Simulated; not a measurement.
# CH₄ClGaOS: a spread of methods and bases

Aim: run CH₄ClGaOS under a spread of inputs, and see what each costs and gives.

The runs use an electronic-structure code, Gaussian basis; the settings change from run to run.

## 1. The relaxed structure

An earlier PBE0-D4 in a triple-zeta def2 set relaxation fixed the geometry.

SMILES `C[O][Ga]([SH])[Cl]`, 9 atoms, charge 0, spin multiplicity 1.

Atoms are counted from 1 here; the program's logs count them from 0.

Bond lengths: C1–O2 1.410 Å, C1–H6 1.094 Å, C1–H7 1.094 Å, C1–H8 1.096 Å, O2–Ga3 1.766 Å, Ga3–S4 2.174 Å, Ga3–Cl5 2.134 Å, S4–H9 1.345 Å. Angles: O2–C1–H6 109.3°, O2–C1–H7 109.5°, O2–C1–H8 113.1°, H6–C1–H7 108.4°, H6–C1–H8 108.2°, H7–C1–H8 108.2°, C1–O2–Ga3 124.1°, O2–Ga3–S4 119.7°, O2–Ga3–Cl5 118.9°, S4–Ga3–Cl5 121.5°, Ga3–S4–H9 91.6°.

## 2. wPBEh/def2-TZVP

Options: unrestricted orbitals, atoms shaken by 0.15 Å.

Input file in.yaml:

```yaml
crystal:
  periodic: [false, false, false]
  atoms:
    - {symbol: C, position_ang: [1.219162, 1.087304, 0.637357]}
    - {symbol: O, position_ang: [0.425049, -0.315253, 0.640605]}
    - {symbol: Ga, position_ang: [-0.928621, -0.430867, -0.450539]}
    - {symbol: S, position_ang: [-1.826945, -2.464945, -0.928355]}
    - {symbol: Cl, position_ang: [-1.417577, 1.053763, -2.368672]}
    - {symbol: H, position_ang: [0.913953, 1.615350, 1.790540]}
    - {symbol: H, position_ang: [2.346762, 0.710425, 0.481694]}
    - {symbol: H, position_ang: [0.594062, 1.718554, -0.412758]}
    - {symbol: H, position_ang: [-1.307477, -2.968581, 0.362055]}
basis:
  gaussian: {orbitals: def2-TZVP}
magnetization: {spin_polarized: true, initial_magnetization: 0}
hamiltonian: {xc: {name: wPBEh}}
output: {forces: true}
```

Command:

```sh
$ dft run in.yaml --threads 4 --pin off --events-out ev --progress --plain --max-ram 10444MiB
```

Output, cut to the lines that bear on the results:

```text
Functional definition: wPBEh
  name "wPBEh"
  cite "Heyd, Scuseria & Ernzerhof, J. Chem. Phys. 118, 8207 (2003) doi:10.1063/1.1564060"
  cite "Krukau, Vydrov, Izmaylov & Scuseria, J. Chem. Phys. 125, 224106 (2006) doi:10.1063/1.2404663"
  cite "Heyd & Scuseria, J. Chem. Phys. 120, 7274 (2004) doi:10.1063/1.1668634"
  cite "Ernzerhof & Perdew, J. Chem. Phys. 109, 3313 (1998) doi:10.1063/1.476928"
  cite "Perdew, Burke & Ernzerhof, Phys. Rev. Lett. 77, 3865 (1996) doi:10.1103/PhysRevLett.77.3865"
  parent pbe
[...]
1459 factors; their error is unknown
93 factors; integrals over basis functions are off by at most 5.3e-7 eV
[...]
mean field -78870.22453743 eV, -2898.4272915922 hartree, gradient 2.2e-5 eV, S^2 0.000000; 0 other end points of the search recorded, 0 dependent functions left out
[...]
reference -78870.22458039 eV, -2898.4272931709 hartree; 41, 41 occupied and 167, 167 virtual orbitals, 1459 factors
Total energy: -78870.22458039 eV, -2898.4272931709 hartree
Atom 0 at     1.219162     1.087304     0.637357 Å, force    -2.830923    -0.871155    -0.265233 eV/Å
Atom 1 at     0.425049    -0.315253     0.640605 Å, force     1.704131     2.905279     0.545871 eV/Å
Atom 2 at    -0.928621    -0.430867    -0.450539 Å, force    -1.012217    -0.350970    -2.856203 eV/Å
Atom 3 at    -1.826945    -2.464945    -0.928355 Å, force     1.128799     0.263697     2.633986 eV/Å
Atom 4 at    -1.417577     1.053763    -2.368672 Å, force     0.553836    -1.233538     2.129168 eV/Å
Atom 5 at     0.913953     1.615350     1.790540 Å, force     1.304673    -1.476064    -3.828537 eV/Å
Atom 6 at     2.346762     0.710425     0.481694 Å, force    -2.669362     1.475939     0.358926 eV/Å
Atom 7 at     0.594062     1.718554    -0.412758 Å, force     2.682201    -1.479700     3.480035 eV/Å
Atom 8 at    -1.307477    -2.968581     0.362055 Å, force    -0.861137     0.766513    -2.198013 eV/Å
Dipole moment:     0.303111     0.030313     0.664751 e Å
```

It took 7 s on 4 threads of Arm Neoverse V2, shared host; peak memory 0.96 GiB.

Largest force 4.636 eV/Å, dipole 3.51 D, ⟨S²⟩ 0.000.

## 3. RPA/def2-TZVPD

Options: charge -1, multiplicity 2, correlated electrons set to outside_noble_gas.

Input file in.yaml:

```yaml
crystal:
  periodic: [false, false, false]
  atoms:
    - {symbol: C, position_ang: [1.110155, 0.972298, 0.637867]}
    - {symbol: O, position_ang: [0.341270, -0.205842, 0.540204]}
    - {symbol: Ga, position_ang: [-0.884332, -0.489019, -0.699993]}
    - {symbol: S, position_ang: [-1.983162, -2.364703, -0.718729]}
    - {symbol: Cl, position_ang: [-1.251916, 1.031385, -2.151166]}
    - {symbol: H, position_ang: [0.961303, 1.421556, 1.624554]}
    - {symbol: H, position_ang: [2.170909, 0.726362, 0.527686]}
    - {symbol: H, position_ang: [0.851099, 1.718739, -0.121157]}
    - {symbol: H, position_ang: [-1.315326, -2.810786, 0.360734]}
basis:
  gaussian: {orbitals: def2-TZVPD}
total_charge: -1
magnetization: {spin_polarized: true, initial_magnetization: 1}
hamiltonian: {xc: {name: HF}}
correlation: {method: rpa, electrons: outside_noble_gas}
```

The command is unchanged.

Output, cut to the lines that bear on the results:

```text
Functional definition: HF
  name "HF"
  cite "Fock, Z. Phys. 61, 126 (1930) doi:10.1007/BF01340294"
  parent pbe
[...]
1680 factors; integrals over basis functions are off by at most 9.0e-4 eV
[...]
a density is far from that of the atoms, so the factors are made again for it
1715 factors; integrals over basis functions are off by at most 8.9e-4 eV
[...]
mean field -78790.73500909 eV, -2895.5061053058 hartree, gradient 2.6e-6 eV, S^2 0.752437; 12 other end points of the search recorded, 0 dependent functions left out
26 core orbitals not correlated, not the lowest: weight in the atoms' cores, before any rotation towards them, 0.840 or more for the frozen orbitals, at most 0.150 for the correlated occupied ones
reference -78790.73500909 eV, -2895.5061053058 hartree; 16, 15 occupied and 217, 218 virtual orbitals, 1715 factors
Total energy: -78818.04181677 eV, -2896.5096119788 hartree
```

Run time: 66 s. Hardware: 4 threads of Arm Neoverse V2, shared host; peak memory 1 GiB.

⟨S²⟩ 0.752.

## 4. r2SCANh/def2-mTZVP

Set apart from the defaults: multiplicity 3, restricted open-shell orbitals, finite nuclei, D3(BJ) dispersion.

in.yaml, as its differences from that of step 3:

```diff
@@ -13,6 +13,5 @@
 basis:
-  gaussian: {orbitals: def2-TZVPD}
-total_charge: -1
-magnetization: {spin_polarized: true, initial_magnetization: 1}
-hamiltonian: {xc: {name: HF}}
-correlation: {method: rpa, electrons: outside_noble_gas}
+  gaussian: {orbitals: def2-mTZVP, nuclear_model: gaussian}
+magnetization: {spin_polarized: false, initial_magnetization: 2}
+hamiltonian: {xc: {name: r2SCANh}, dispersion: d3bj}
+output: {forces: true}
```

Same command.

Output, cut to the lines that bear on the results:

```text
Warning: the engine holds no damping parameters fitted to this dispersion correction and functional, so the run takes those fitted to r2scanh beside the three-body term, which d3bj leaves out (hamiltonian.dispersion, under Limitations)
Functional definition: r2SCANh
  name "r2SCANh"
  cite "Bursch, Neugebauer, Ehlert & Grimme, J. Chem. Phys. 156, 134105 (2022) doi:10.1063/5.0086040"
  cite "Furness, Kaplan, Ning, Perdew & Sun, J. Phys. Chem. Lett. 11, 8208 (2020) doi:10.1021/acs.jpclett.0c02405"
  cite "Furness, Kaplan, Ning, Perdew & Sun, J. Phys. Chem. Lett. 11, 9248 (2020) doi:10.1021/acs.jpclett.0c03077"
  parent r2scan
[...]
1241 factors; integrals over basis functions are off by at most 1.1e-3 eV
[...]
mean field -78880.41778006 eV, -2898.8018863498 hartree, gradient 2.1e-5 eV, S^2 2.000000; 12 other end points of the search recorded, 0 dependent functions left out
[...]
reference -78880.41779317 eV, -2898.8018868313 hartree; 42, 40 occupied and 93, 95 virtual orbitals, 1241 factors
Total energy: -78880.48345264 eV, -2898.8042997725 hartree
Atom 0 at     1.110155     0.972298     0.637867 Å, force    -0.204267     0.139081    -0.239417 eV/Å
Atom 1 at     0.341270    -0.205842     0.540204 Å, force     2.471206     0.787016     2.342517 eV/Å
Atom 2 at    -0.884332    -0.489019    -0.699993 Å, force    -0.051177     1.417004    -1.052293 eV/Å
Atom 3 at    -1.983162    -2.364703    -0.718729 Å, force    -2.089447    -3.332682    -0.180369 eV/Å
Atom 4 at    -1.251916     1.031385    -2.151166 Å, force    -0.349216     1.331270    -1.292540 eV/Å
Atom 5 at     0.961303     1.421556     1.624554 Å, force     0.121959    -0.110543     0.138701 eV/Å
Atom 6 at     2.170909     0.726362     0.527686 Å, force     0.068628    -0.088879     0.173585 eV/Å
Atom 7 at     0.851099     1.718739    -0.121157 Å, force    -0.074802    -0.142330    -0.013987 eV/Å
Atom 8 at    -1.315326    -2.810786     0.360734 Å, force     0.107117     0.000063     0.123803 eV/Å
Dipole moment:     0.337783    -0.312623     0.605358 e Å
```

Run time: 46 s. Hardware: 4 threads of Arm Neoverse V2, shared host; peak memory 0.64 GiB.

Largest force 3.938 eV/Å, dipole 3.65 D.

## 5. PBE0-DH/cc-pVTZ-DK

in.yaml, as its differences from that of step 4:

```diff
@@ -13,5 +13,3 @@
 basis:
-  gaussian: {orbitals: def2-mTZVP, nuclear_model: gaussian}
-magnetization: {spin_polarized: false, initial_magnetization: 2}
-hamiltonian: {xc: {name: r2SCANh}, dispersion: d3bj}
-output: {forces: true}
+  gaussian: {orbitals: cc-pVTZ-DK}
+hamiltonian: {xc: {name: PBE0-DH}}
```

Launched as before.

Output, cut to the lines that bear on the results:

```text
Functional definition: PBE0-DH
  name "PBE0-DH"
  cite "Brémond & Adamo, J. Chem. Phys. 135, 024106 (2011) doi:10.1063/1.3604569"
  cite "Perdew, Burke & Ernzerhof, Phys. Rev. Lett. 77, 3865 (1996) doi:10.1103/PhysRevLett.77.3865"
[...]
1344 factors; integrals over basis functions are off by at most 1.1e-3 eV
[...]
mean field -79451.25782167 eV, -2919.7798709495 hartree, gradient 4.5e-6 eV, S^2 0.000000; 0 other end points of the search recorded, 0 dependent functions left out
21 core orbitals not correlated: weight in the atoms' cores, before any rotation towards them, 1.000 or more for the frozen orbitals, at most 0.000 for the correlated occupied ones
reference -79451.25784264 eV, -2919.7798717204 hartree; 20, 20 occupied and 186, 186 virtual orbitals, 1344 factors
second order -31.51053802 eV of doubles, -0.00000000 eV of singles
Total energy: -79455.19665990 eV, -2919.9246205846 hartree
Relativity: scalar
```

It took 5.5 s on 4 threads of Arm Neoverse V2, shared host; peak memory 0.61 GiB.

## 6. r2SCAN0/cc-pVTZ-DK

in.yaml, as its differences from that of step 5:

```diff
@@ -14,2 +14,3 @@
   gaussian: {orbitals: cc-pVTZ-DK}
-hamiltonian: {xc: {name: PBE0-DH}}
+hamiltonian: {xc: {name: r2SCAN0}}
+output: {forces: true}
```

The command is unchanged.

Output, cut to the lines that bear on the results:

```text
Functional definition: r2SCAN0
  name "r2SCAN0"
  cite "Bursch, Neugebauer, Ehlert & Grimme, J. Chem. Phys. 156, 134105 (2022) doi:10.1063/5.0086040"
  cite "Furness, Kaplan, Ning, Perdew & Sun, J. Phys. Chem. Lett. 11, 8208 (2020) doi:10.1021/acs.jpclett.0c02405"
  cite "Furness, Kaplan, Ning, Perdew & Sun, J. Phys. Chem. Lett. 11, 9248 (2020) doi:10.1021/acs.jpclett.0c03077"
  parent r2scan
[...]
1587 factors; their error is unknown
[...]
mean field -79472.73186897 eV, -2920.5690276322 hartree, gradient 2.0e-5 eV, S^2 0.000000; 0 other end points of the search recorded, 0 dependent functions left out
[...]
reference -79472.73187892 eV, -2920.5690279978 hartree; 41, 41 occupied and 186, 186 virtual orbitals, 1587 factors
Total energy: -79472.73187892 eV, -2920.5690279978 hartree
Relativity: scalar
Atom 0 at     1.110155     0.972298     0.637867 Å, force     0.080627     0.126697     0.007154 eV/Å
Atom 1 at     0.341270    -0.205842     0.540204 Å, force    -0.248750    -0.013157    -0.281274 eV/Å
Atom 2 at    -0.884332    -0.489019    -0.699993 Å, force     0.142803     0.014450     0.156772 eV/Å
Atom 3 at    -1.983162    -2.364703    -0.718729 Å, force     0.167300     0.180337     0.073883 eV/Å
Atom 4 at    -1.251916     1.031385    -2.151166 Å, force     0.040482    -0.152057     0.150032 eV/Å
Atom 5 at     0.961303     1.421556     1.624554 Å, force     0.018780    -0.089071    -0.173905 eV/Å
Atom 6 at     2.170909     0.726362     0.527686 Å, force    -0.192396     0.032346     0.018630 eV/Å
Atom 7 at     0.851099     1.718739    -0.121157 Å, force     0.033919    -0.138610     0.125114 eV/Å
Atom 8 at    -1.315326    -2.810786     0.360734 Å, force    -0.042765     0.039066    -0.076405 eV/Å
Dipole moment:     0.177395    -0.032404     0.227144 e Å
```

It took 7.5 s on 4 threads of Arm Neoverse V2, shared host; peak memory 0.82 GiB.

Largest force 0.376 eV/Å, dipole 1.39 D.

[end of part 1 of 2]
